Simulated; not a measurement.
**CCl₃GeN: reading failed and doubtful runs**

3 inputs were typed for CCl₃GeN. Each is run as it stands; the log then has to tell whether the result can be used.

Program: an electronic-structure code, Gaussian basis. Level of theory: the settings change from run to run. These are calculated values, not measurements.

### Step 1. The relaxed structure

An earlier PBE0-D4 in a triple-zeta def2 set relaxation fixed the geometry.

SMILES `N#[C][Ge]([Cl])([Cl])[Cl]`, 6 atoms, charge 0, spin multiplicity 1.

Atoms are counted from 1 here; the program's logs count them from 0.

Bond lengths: N1–C2 1.151 Å, C2–Ge3 1.909 Å, Ge3–Cl4 2.110 Å, Ge3–Cl5 2.110 Å, Ge3–Cl6 2.110 Å. Angles: N1–C2–Ge3 180.0°, C2–Ge3–Cl4 108.5°, C2–Ge3–Cl5 108.5°, C2–Ge3–Cl6 108.5°, Cl4–Ge3–Cl5 110.4°, Cl4–Ge3–Cl6 110.4°, Cl5–Ge3–Cl6 110.4°.

### Step 2. Input 1

Contents of in.yaml:

```yaml
crystal:
  periodic: [false, false, false]
  atoms:
    - {symbol: N, position_ang: [1.715434, -1.545631, 1.138415]}
    - {symbol: C, position_ang: [0.949556, -0.857357, 0.625004]}
    - {symbol: Ge, position_ang: [-0.320866, 0.283964, -0.227636]}
    - {symbol: Cl, position_ang: [-1.860070, -0.912019, -1.036646]}
    - {symbol: Cl, position_ang: [0.660646, 1.354309, -1.758969]}
    - {symbol: Cl, position_ang: [-1.102600, 1.612732, 1.213632]}
basis:
  gaussian: {orbitals: def2-mTZVP, fitting: {mean_field: def2-universal-jkfit}}
magnetization: {spin_polarized: true, initial_magnetization: 1}
hamiltonian: {xc: {name: CAM-B3LYP}}
accuracy: high
scf: {lower_state_search: off}
output: {forces: true}
```

Started as:

```bash
$ dft run in.yaml --threads 4 --pin off --events-out ev --progress --plain --max-ram 10444MiB
```

The program printed:

```text
Error: a molecule whose nuclei and cores have a total charge of 96 cannot have a net charge of 0 together with 1 unpaired electrons
```

Wall time 0.05 s (4 threads of Arm Neoverse V2, shared host).

What is wrong: The program refused the input. The number of unpaired electrons doesn't fit the electron count. Fix: make charge and initial_magnetization agree: an even electron count takes an even number of unpaired electrons.

### Step 3. Input 2

Contents of in.yaml:

```yaml
crystal:
  periodic: [false, false, false]
  atoms:
    - {symbol: N, position_ang: [1.715434, -1.545631, 1.138415]}
    - {symbol: C, position_ang: [0.949556, -0.857357, 0.625004]}
    - {symbol: Ge, position_ang: [-0.320866, 0.283964, -0.227636]}
    - {symbol: Cl, position_ang: [0.710646, 1.404309, -1.708969]}
    - {symbol: Cl, position_ang: [0.660646, 1.354309, -1.758969]}
    - {symbol: Cl, position_ang: [-1.102600, 1.612732, 1.213632]}
basis:
  gaussian: {orbitals: def2-TZVPP}
hamiltonian: {xc: {name: wB97X-V}}
```

Launched as before.

The program printed, cut to the lines that bear on the results:

```text
Functional definition: wB97X-V
  name "wB97X-V"
  cite "Mardirossian & Head-Gordon, Phys. Chem. Chem. Phys. 16, 9904 (2014) doi:10.1039/C3CP54374A"
  cite "Becke, J. Chem. Phys. 107, 8554 (1997) doi:10.1063/1.475007"
  cite "Vydrov & Van Voorhis, J. Chem. Phys. 133, 244103 (2010) doi:10.1063/1.3521275"
[...]
      + integral(e_c_pw_opposite_spin*poly(b97_u_opposite, cos0, cos1)) + vv10(b, c)
1634 factors; their error is unknown
236 factors; integrals over basis functions are off by at most 4.1e-5 eV
[...]
a density is far from that of the atoms, so the factors are made again for it
1674 factors; integrals over basis functions are off by at most 4.6e-4 eV
269 factors; integrals over basis functions are off by at most 3.7e-5 eV
[...]
mean field -69914.49527231 eV, -2569.3103115105 hartree, gradient 2.4e-5 eV, S^2 0.000000; 0 other end points of the search recorded, 0 dependent functions left out
reference -69914.49527075 eV, -2569.3103114531 hartree; 48, 48 occupied and 188, 188 virtual orbitals, 1674 factors
Total energy: -69914.49527075 eV, -2569.3103114531 hartree
```

It took 20 s on 4 threads of Arm Neoverse V2, shared host; peak memory 0.9 GiB.

**Diagnosis.** It ended without an error, which proves nothing about the input. One atom was put on top of another. The shortest distance is 0.09 Å (Cl4–Cl5), against 1.15 Å in the relaxed molecule. Its energy is no property of the relaxed molecule. Fix: restore the atom's position.

### Step 4. Input 3

Contents of in.yaml:

```yaml
crystal:
  periodic: [false, false, false]
  atoms:
    - {symbol: N, position_ang: [1.715434, -1.545631, 1.138415]}
    - {symbol: C, position_ang: [0.949556, -0.857357, 0.625004]}
    - {symbol: Ge, position_ang: [-0.320866, 0.283964, -0.227636]}
    - {symbol: Cl, position_ang: [-1.860070, -0.912019, -1.036646]}
    - {symbol: Cl, position_ang: [0.660646, 1.354309, -1.758969]}
    - {symbol: Cl, position_ang: [-1.102600, 1.612732, 1.213632]}
basis:
  gaussian: {orbitals: def2-SVPD, nuclear_model: gaussian}
total_charge: -1
magnetization: {spin_polarized: true, initial_magnetization: 1}
hamiltonian: {xc: {name: HF}}
correlation: {method: mp2, frozen_orbitals: {N: 9}}
accuracy: high
```

The command is unchanged.

The program printed:

```text
Functional definition: HF
  name "HF"
  cite "Fock, Z. Phys. 61, 126 (1930) doi:10.1007/BF01340294"
  parent pbe
  exchange = exact_x
  correlation = 0
Error: "frozen_orbitals" has no count for C
```

It took 0.05 s on 4 threads of Arm Neoverse V2, shared host.

Diagnosis: Refused before any calculation. Frozen orbitals are typed for one element alone, and the program wants a count for each. It also asks for charge -1 and multiplicity 2, another species or state than the molecule above. Fix: leave frozen_orbitals out, or give every element a count that its core really has, and set charge and spin to those of the species named.

### Step 5. Summary

| input | level | ended | cause | time |
| --- | --- | --- | --- | --- |
| 1 | CAM-B3LYP/def2-mTZVP | refused | the number of unpaired electrons doesn't fit the electron count | 0.05 s |
| 2 | wB97X-V/def2-TZVPP | converged | one atom was put on top of another | 20 s |
| 3 | MP2/def2-SVPD | refused | frozen orbitals are typed for one element alone, and the program wants a count for each | 0.05 s |

**Reading.** 2 refused, 1 converged. A refusal costs next to no computing time. The dangerous case is the input that converges on a wrong geometry, charge, spin, basis or grid: often only a look at the input shows it.
